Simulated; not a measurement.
# BGeH (triplet): PBE, BLYP, r2SCAN, B97M-V, PBE0, B3LYP over vertical spin and charge gaps, def2-QZVPP, part 2 of 3

Gaussian basis; def2-QZVPP, all electrons in the functionals. Earlier steps stand in the parts before.

### Step 14. r2SCAN, charge 0, quintet

Contents of in.yaml:

```yaml
crystal:
  periodic: [false, false, false]
  atoms:
    - {symbol: Ge, position_ang: [0.000000, 0.000000, 1.689721]}
    - {symbol: B, position_ang: [0.000000, 0.000000, -0.250601]}
    - {symbol: H, position_ang: [0.000000, 0.000000, -1.439120]}
basis:
  gaussian: {orbitals: "def2-QZVPP.json"}
magnetization: {spin_polarized: true, initial_magnetization: 4}
hamiltonian: {xc: {name: r2SCAN}}
```

Launch:

```
$ dft run in.yaml --threads 2 --pin off --events-out ev --progress --plain --max-ram 24576MiB --backend cuda --devices 0, --max-vram 18GiB
```

What it wrote, cut to the lines that bear on the results:

```text
Functional definition: r2SCAN
  name "r2SCAN"
  cite "Furness, Kaplan, Ning, Perdew & Sun, J. Phys. Chem. Lett. 11, 8208 (2020) doi:10.1021/acs.jpclett.0c02405"
  cite "Furness, Kaplan, Ning, Perdew & Sun, J. Phys. Chem. Lett. 11, 9248 (2020) doi:10.1021/acs.jpclett.0c03077"
  parent r2scan
[...]
760 factors; their error is unknown
[...]
mean field -57205.07438532 eV, -2102.2477086685 hartree, gradient 2.7e-5 eV, S^2 6.011091; 1 other end points of the search recorded, 0 dependent functions left out
reference -57205.07440295 eV, -2102.2477093164 hartree; 21, 17 occupied and 155, 159 virtual orbitals, 760 factors
Total energy: -57205.07440295 eV, -2102.2477093164 hartree
```

It took 3.2 s on 1 × H100 (card shared with other runs) with 2 threads of AMD EPYC 7R13, shared host; peak host memory 0.81 GiB.

From the report: ⟨S²⟩ of the determinant 6.011 (pure quintet: 6.00).

From charge 0, triplet: +75.8 kcal/mol.

### Step 15. r2SCAN, charge 1, doublet

Edit in.yaml of step 14 so:

```diff
@@ -8,3 +8,4 @@
   gaussian: {orbitals: "def2-QZVPP.json"}
-magnetization: {spin_polarized: true, initial_magnetization: 4}
+total_charge: 1
+magnetization: {spin_polarized: true, initial_magnetization: 1}
 hamiltonian: {xc: {name: r2SCAN}}
```

Same command.

What it wrote, cut to the lines that bear on the results:

```text
Functional definition: r2SCAN
  name "r2SCAN"
  cite "Furness, Kaplan, Ning, Perdew & Sun, J. Phys. Chem. Lett. 11, 8208 (2020) doi:10.1021/acs.jpclett.0c02405"
  cite "Furness, Kaplan, Ning, Perdew & Sun, J. Phys. Chem. Lett. 11, 9248 (2020) doi:10.1021/acs.jpclett.0c03077"
  parent r2scan
[...]
760 factors; their error is unknown
[...]
mean field -57199.54997341 eV, -2102.0446902755 hartree, gradient 1.4e-5 eV, S^2 1.008808; 9 other end points of the search recorded, 0 dependent functions left out
reference -57199.54998927 eV, -2102.0446908580 hartree; 19, 18 occupied and 157, 158 virtual orbitals, 760 factors
Total energy: -57199.54998927 eV, -2102.0446908580 hartree
```

It took 4.8 s on 1 × H100 (card shared with other runs) with 2 threads of AMD EPYC 7R13, shared host; peak host memory 0.81 GiB.

From the report: ⟨S²⟩ of the determinant 1.009 (pure doublet: 0.75).

From charge 0, triplet: +203.2 kcal/mol.

### Step 16. r2SCAN, charge 1, quartet

Edit in.yaml of step 15 so:

```diff
@@ -9,3 +9,3 @@
 total_charge: 1
-magnetization: {spin_polarized: true, initial_magnetization: 1}
+magnetization: {spin_polarized: true, initial_magnetization: 3}
 hamiltonian: {xc: {name: r2SCAN}}
```

Launched as before.

What it wrote, cut to the lines that bear on the results:

```text
Functional definition: r2SCAN
  name "r2SCAN"
  cite "Furness, Kaplan, Ning, Perdew & Sun, J. Phys. Chem. Lett. 11, 8208 (2020) doi:10.1021/acs.jpclett.0c02405"
  cite "Furness, Kaplan, Ning, Perdew & Sun, J. Phys. Chem. Lett. 11, 9248 (2020) doi:10.1021/acs.jpclett.0c03077"
  parent r2scan
[...]
760 factors; their error is unknown
[...]
mean field -57199.03043472 eV, -2102.0255975805 hartree, gradient 3.8e-5 eV, S^2 3.756581; 0 other end points of the search recorded, 0 dependent functions left out
reference -57199.03045157 eV, -2102.0255982000 hartree; 20, 17 occupied and 156, 159 virtual orbitals, 760 factors
Total energy: -57199.03045157 eV, -2102.0255982000 hartree
```

It took 5.5 s on 1 × H100 (card shared with other runs) with 2 threads of AMD EPYC 7R13, shared host; peak host memory 0.8 GiB.

From the report: ⟨S²⟩ of the determinant 3.757 (pure quartet: 3.75).

From charge 0, triplet: +215.1 kcal/mol.

### Step 17. B97M-V, charge 0, triplet

Edit in.yaml of step 16 so:

```diff
@@ -8,4 +8,3 @@
   gaussian: {orbitals: "def2-QZVPP.json"}
-total_charge: 1
-magnetization: {spin_polarized: true, initial_magnetization: 3}
-hamiltonian: {xc: {name: r2SCAN}}
+magnetization: {spin_polarized: true, initial_magnetization: 2}
+hamiltonian: {xc: {name: B97M-V}}
```

The command is unchanged.

What it wrote, cut to the lines that bear on the results:

```text
Functional definition: B97M-V
  name "B97M-V"
  cite "Mardirossian & Head-Gordon, J. Chem. Phys. 142, 074111 (2015) doi:10.1063/1.4907719"
  cite "Becke, J. Chem. Phys. 107, 8554 (1997) doi:10.1063/1.475007"
  cite "Vydrov & Van Voorhis, J. Chem. Phys. 133, 244103 (2010) doi:10.1063/1.3521275"
  # Of w^i u^j: cxij and so on, Table III.
[...]
  gx(w, u) = cx00 + cx01*u + cx02*u^2 + (cx10 + cx11*u)*w
[...]
  gos(w, u) = cos00 + cos01*u + cos03*u^3 + cos10*w + cos32*w^3*u^2
[...]
      + integral(e_c_pw_mod_opposite_spin*gos(b97_w_opposite, b97_u_opposite)) + vv10(b, c)
760 factors; their error is unknown
[...]
mean field -57198.67723542 eV, -2102.0126177459 hartree, gradient 6.8e-5 eV, S^2 2.009922; 0 other end points of the search recorded, 0 dependent functions left out
reference -57198.67729216 eV, -2102.0126198311 hartree; 20, 18 occupied and 156, 158 virtual orbitals, 760 factors
Total energy: -57198.67729216 eV, -2102.0126198311 hartree
```

Wall time 5 s (1 × H100 (card shared with other runs) with 2 threads of AMD EPYC 7R13, shared host); peak host memory 0.85 GiB.

From the report: ⟨S²⟩ of the determinant 2.010 (pure triplet: 2.00).

### Step 18. B97M-V, charge 0, singlet

Edit in.yaml of step 17 so:

```diff
@@ -8,3 +8,3 @@
   gaussian: {orbitals: "def2-QZVPP.json"}
-magnetization: {spin_polarized: true, initial_magnetization: 2}
+magnetization: {spin_polarized: true, initial_magnetization: 0}
 hamiltonian: {xc: {name: B97M-V}}
```

Same command.

What it wrote, cut to the lines that bear on the results:

```text
Functional definition: B97M-V
  name "B97M-V"
  cite "Mardirossian & Head-Gordon, J. Chem. Phys. 142, 074111 (2015) doi:10.1063/1.4907719"
  cite "Becke, J. Chem. Phys. 107, 8554 (1997) doi:10.1063/1.475007"
  cite "Vydrov & Van Voorhis, J. Chem. Phys. 133, 244103 (2010) doi:10.1063/1.3521275"
  # Of w^i u^j: cxij and so on, Table III.
[...]
  gx(w, u) = cx00 + cx01*u + cx02*u^2 + (cx10 + cx11*u)*w
[...]
  gos(w, u) = cos00 + cos01*u + cos03*u^3 + cos10*w + cos32*w^3*u^2
[...]
      + integral(e_c_pw_mod_opposite_spin*gos(b97_w_opposite, b97_u_opposite)) + vv10(b, c)
760 factors; their error is unknown
[...]
mean field -57198.43729550 eV, -2102.0038001164 hartree, gradient 3.7e-5 eV, S^2 1.005908; 9 other end points of the search recorded, 0 dependent functions left out
reference -57198.43734923 eV, -2102.0038020909 hartree; 19, 19 occupied and 157, 157 virtual orbitals, 760 factors
Total energy: -57198.43734923 eV, -2102.0038020909 hartree
```

It took 11 s on 1 × H100 (card shared with other runs) with 2 threads of AMD EPYC 7R13, shared host; peak host memory 0.89 GiB.

From the report: ⟨S²⟩ of the determinant 1.006 (pure singlet: 0.00). The determinant is far from a pure spin state, so its energy mixes those of several spin states (harmless only where they are near-degenerate, as at dissociation).

From charge 0, triplet: +5.5 kcal/mol.

### Step 19. B97M-V, charge 0, quintet

Edit in.yaml of step 18 so:

```diff
@@ -8,3 +8,3 @@
   gaussian: {orbitals: "def2-QZVPP.json"}
-magnetization: {spin_polarized: true, initial_magnetization: 0}
+magnetization: {spin_polarized: true, initial_magnetization: 4}
 hamiltonian: {xc: {name: B97M-V}}
```

Launched as before.

What it wrote, cut to the lines that bear on the results:

```text
Functional definition: B97M-V
  name "B97M-V"
  cite "Mardirossian & Head-Gordon, J. Chem. Phys. 142, 074111 (2015) doi:10.1063/1.4907719"
  cite "Becke, J. Chem. Phys. 107, 8554 (1997) doi:10.1063/1.475007"
  cite "Vydrov & Van Voorhis, J. Chem. Phys. 133, 244103 (2010) doi:10.1063/1.3521275"
  # Of w^i u^j: cxij and so on, Table III.
[...]
  gx(w, u) = cx00 + cx01*u + cx02*u^2 + (cx10 + cx11*u)*w
[...]
  gos(w, u) = cos00 + cos01*u + cos03*u^3 + cos10*w + cos32*w^3*u^2
[...]
      + integral(e_c_pw_mod_opposite_spin*gos(b97_w_opposite, b97_u_opposite)) + vv10(b, c)
760 factors; their error is unknown
[...]
mean field -57195.12196720 eV, -2101.8819640484 hartree, gradient 2.3e-5 eV, S^2 6.007698; 1 other end points of the search recorded, 0 dependent functions left out
reference -57195.12202654 eV, -2101.8819662294 hartree; 21, 17 occupied and 155, 159 virtual orbitals, 760 factors
Total energy: -57195.12202654 eV, -2101.8819662294 hartree
```

Run time: 5.5 s. Hardware: 1 × H100 (card shared with other runs) with 2 threads of AMD EPYC 7R13, shared host; peak host memory 0.85 GiB.

From the report: ⟨S²⟩ of the determinant 6.008 (pure quintet: 6.00).

From charge 0, triplet: +82.0 kcal/mol.

### Step 20. B97M-V, charge 1, doublet

Edit in.yaml of step 19 so:

```diff
@@ -8,3 +8,4 @@
   gaussian: {orbitals: "def2-QZVPP.json"}
-magnetization: {spin_polarized: true, initial_magnetization: 4}
+total_charge: 1
+magnetization: {spin_polarized: true, initial_magnetization: 1}
 hamiltonian: {xc: {name: B97M-V}}
```

Same command.

What it wrote, cut to the lines that bear on the results:

```text
Functional definition: B97M-V
  name "B97M-V"
  cite "Mardirossian & Head-Gordon, J. Chem. Phys. 142, 074111 (2015) doi:10.1063/1.4907719"
  cite "Becke, J. Chem. Phys. 107, 8554 (1997) doi:10.1063/1.475007"
  cite "Vydrov & Van Voorhis, J. Chem. Phys. 133, 244103 (2010) doi:10.1063/1.3521275"
  # Of w^i u^j: cxij and so on, Table III.
[...]
  gx(w, u) = cx00 + cx01*u + cx02*u^2 + (cx10 + cx11*u)*w
[...]
  gos(w, u) = cos00 + cos01*u + cos03*u^3 + cos10*w + cos32*w^3*u^2
[...]
      + integral(e_c_pw_mod_opposite_spin*gos(b97_w_opposite, b97_u_opposite)) + vv10(b, c)
760 factors; their error is unknown
[...]
mean field -57190.04671814 eV, -2101.6954520857 hartree, gradient 5.9e-6 eV, S^2 0.754128; 10 other end points of the search recorded, 0 dependent functions left out
reference -57190.04677693 eV, -2101.6954542462 hartree; 19, 18 occupied and 157, 158 virtual orbitals, 760 factors
Total energy: -57190.04677693 eV, -2101.6954542462 hartree
```

It took 9 s on 1 × H100 (card shared with other runs) with 2 threads of AMD EPYC 7R13, shared host; peak host memory 0.86 GiB.

From the report: ⟨S²⟩ of the determinant 0.754 (pure doublet: 0.75).

From charge 0, triplet: +199.0 kcal/mol.

### Step 21. B97M-V, charge 1, quartet

Edit in.yaml of step 20 so:

```diff
@@ -9,3 +9,3 @@
 total_charge: 1
-magnetization: {spin_polarized: true, initial_magnetization: 1}
+magnetization: {spin_polarized: true, initial_magnetization: 3}
 hamiltonian: {xc: {name: B97M-V}}
```

The command is unchanged.

What it wrote, cut to the lines that bear on the results:

```text
Functional definition: B97M-V
  name "B97M-V"
  cite "Mardirossian & Head-Gordon, J. Chem. Phys. 142, 074111 (2015) doi:10.1063/1.4907719"
  cite "Becke, J. Chem. Phys. 107, 8554 (1997) doi:10.1063/1.475007"
  cite "Vydrov & Van Voorhis, J. Chem. Phys. 133, 244103 (2010) doi:10.1063/1.3521275"
  # Of w^i u^j: cxij and so on, Table III.
[...]
  gx(w, u) = cx00 + cx01*u + cx02*u^2 + (cx10 + cx11*u)*w
[...]
  gos(w, u) = cos00 + cos01*u + cos03*u^3 + cos10*w + cos32*w^3*u^2
[...]
      + integral(e_c_pw_mod_opposite_spin*gos(b97_w_opposite, b97_u_opposite)) + vv10(b, c)
760 factors; their error is unknown
[...]
mean field -57189.25738409 eV, -2101.6664445942 hartree, gradient 2.8e-5 eV, S^2 3.754614; 0 other end points of the search recorded, 0 dependent functions left out
reference -57189.25744628 eV, -2101.6664468799 hartree; 20, 17 occupied and 156, 159 virtual orbitals, 760 factors
Total energy: -57189.25744628 eV, -2101.6664468799 hartree
```

Run time: 6.5 s. Hardware: 1 × H100 (card shared with other runs) with 2 threads of AMD EPYC 7R13, shared host; peak host memory 0.85 GiB.

From the report: ⟨S²⟩ of the determinant 3.755 (pure quartet: 3.75).

From charge 0, triplet: +217.2 kcal/mol.

### Step 22. PBE0, charge 0, triplet

Edit in.yaml of step 21 so:

```diff
@@ -8,4 +8,4 @@
   gaussian: {orbitals: "def2-QZVPP.json"}
-total_charge: 1
-magnetization: {spin_polarized: true, initial_magnetization: 3}
-hamiltonian: {xc: {name: B97M-V}}
+magnetization: {spin_polarized: true, initial_magnetization: 2}
+hamiltonian: {xc: {name: PBE0}}
+output: {orbitals: {seedname: orbitals}}
```

Same command.

What it wrote, cut to the lines that bear on the results:

```text
Functional definition: PBE0
  name "PBE0"
  cite "Adamo & Barone, J. Chem. Phys. 110, 6158 (1999) doi:10.1063/1.478522"
  cite "Perdew, Burke & Ernzerhof, Phys. Rev. Lett. 77, 3865 (1996) doi:10.1103/PhysRevLett.77.3865"
  parent pbe
[...]
807 factors; their error is unknown
[...]
mean field -57200.95862961 eV, -2102.0964574360 hartree, gradient 1.4e-5 eV, S^2 2.007148; 0 other end points of the search recorded, 0 dependent functions left out
reference -57200.95865970 eV, -2102.0964585417 hartree; 20, 18 occupied and 156, 158 virtual orbitals, 807 factors
Total energy: -57200.95865970 eV, -2102.0964585417 hartree
```

It took 4.7 s on 1 × H100 (card shared with other runs) with 2 threads of AMD EPYC 7R13, shared host; peak host memory 0.8 GiB.

From the report: ⟨S²⟩ of the determinant 2.007 (pure triplet: 2.00).

### Step 23. PBE0, charge 0, singlet

Edit in.yaml of step 22 so:

```diff
@@ -8,3 +8,3 @@
   gaussian: {orbitals: "def2-QZVPP.json"}
-magnetization: {spin_polarized: true, initial_magnetization: 2}
+magnetization: {spin_polarized: true, initial_magnetization: 0}
 hamiltonian: {xc: {name: PBE0}}
```

Same command.

What it wrote, cut to the lines that bear on the results:

```text
Functional definition: PBE0
  name "PBE0"
  cite "Adamo & Barone, J. Chem. Phys. 110, 6158 (1999) doi:10.1063/1.478522"
  cite "Perdew, Burke & Ernzerhof, Phys. Rev. Lett. 77, 3865 (1996) doi:10.1103/PhysRevLett.77.3865"
  parent pbe
[...]
807 factors; their error is unknown
[...]
mean field -57200.74017236 eV, -2102.0884292801 hartree, gradient 2.5e-5 eV, S^2 1.007140; 3 other end points of the search recorded, 0 dependent functions left out
reference -57200.74020049 eV, -2102.0884303139 hartree; 19, 19 occupied and 157, 157 virtual orbitals, 807 factors
Total energy: -57200.74020049 eV, -2102.0884303139 hartree
```

It took 7 s on 1 × H100 (card shared with other runs) with 2 threads of AMD EPYC 7R13, shared host; peak host memory 0.82 GiB.

From the report: ⟨S²⟩ of the determinant 1.007 (pure singlet: 0.00). The determinant is far from a pure spin state, so its energy mixes those of several spin states (harmless only where they are near-degenerate, as at dissociation).

From charge 0, triplet: +5.0 kcal/mol.

### Step 24. PBE0, charge 0, quintet

Edit in.yaml of step 23 so:

```diff
@@ -8,3 +8,3 @@
   gaussian: {orbitals: "def2-QZVPP.json"}
-magnetization: {spin_polarized: true, initial_magnetization: 0}
+magnetization: {spin_polarized: true, initial_magnetization: 4}
 hamiltonian: {xc: {name: PBE0}}
```

Same command.

What it wrote, cut to the lines that bear on the results:

```text
Functional definition: PBE0
  name "PBE0"
  cite "Adamo & Barone, J. Chem. Phys. 110, 6158 (1999) doi:10.1063/1.478522"
  cite "Perdew, Burke & Ernzerhof, Phys. Rev. Lett. 77, 3865 (1996) doi:10.1103/PhysRevLett.77.3865"
  parent pbe
[...]
807 factors; their error is unknown
[...]
mean field -57197.59052662 eV, -2101.9726819339 hartree, gradient 5.2e-5 eV, S^2 6.006560; 0 other end points of the search recorded, 0 dependent functions left out
reference -57197.59055860 eV, -2101.9726831091 hartree; 21, 17 occupied and 155, 159 virtual orbitals, 807 factors
Total energy: -57197.59055860 eV, -2101.9726831091 hartree
```

Wall time 5 s (1 × H100 (card shared with other runs) with 2 threads of AMD EPYC 7R13, shared host); peak host memory 0.8 GiB.

From the report: ⟨S²⟩ of the determinant 6.007 (pure quintet: 6.00).

From charge 0, triplet: +77.7 kcal/mol.

### Step 25. PBE0, charge 1, doublet

Edit in.yaml of step 24 so:

```diff
@@ -8,3 +8,4 @@
   gaussian: {orbitals: "def2-QZVPP.json"}
-magnetization: {spin_polarized: true, initial_magnetization: 4}
+total_charge: 1
+magnetization: {spin_polarized: true, initial_magnetization: 1}
 hamiltonian: {xc: {name: PBE0}}
```

The command is unchanged.

What it wrote, cut to the lines that bear on the results:

```text
Functional definition: PBE0
  name "PBE0"
  cite "Adamo & Barone, J. Chem. Phys. 110, 6158 (1999) doi:10.1063/1.478522"
  cite "Perdew, Burke & Ernzerhof, Phys. Rev. Lett. 77, 3865 (1996) doi:10.1103/PhysRevLett.77.3865"
  parent pbe
[...]
807 factors; their error is unknown
[...]
mean field -57192.28334664 eV, -2101.7776466669 hartree, gradient 2.0e-6 eV, S^2 0.753742; 1 other end points of the search recorded, 0 dependent functions left out
reference -57192.28337684 eV, -2101.7776477769 hartree; 19, 18 occupied and 157, 158 virtual orbitals, 807 factors
Total energy: -57192.28337684 eV, -2101.7776477769 hartree
```

Wall time 5.5 s (1 × H100 (card shared with other runs) with 2 threads of AMD EPYC 7R13, shared host); peak host memory 0.82 GiB.

From the report: ⟨S²⟩ of the determinant 0.754 (pure doublet: 0.75).

From charge 0, triplet: +200.1 kcal/mol.

[end of part 2 of 3]
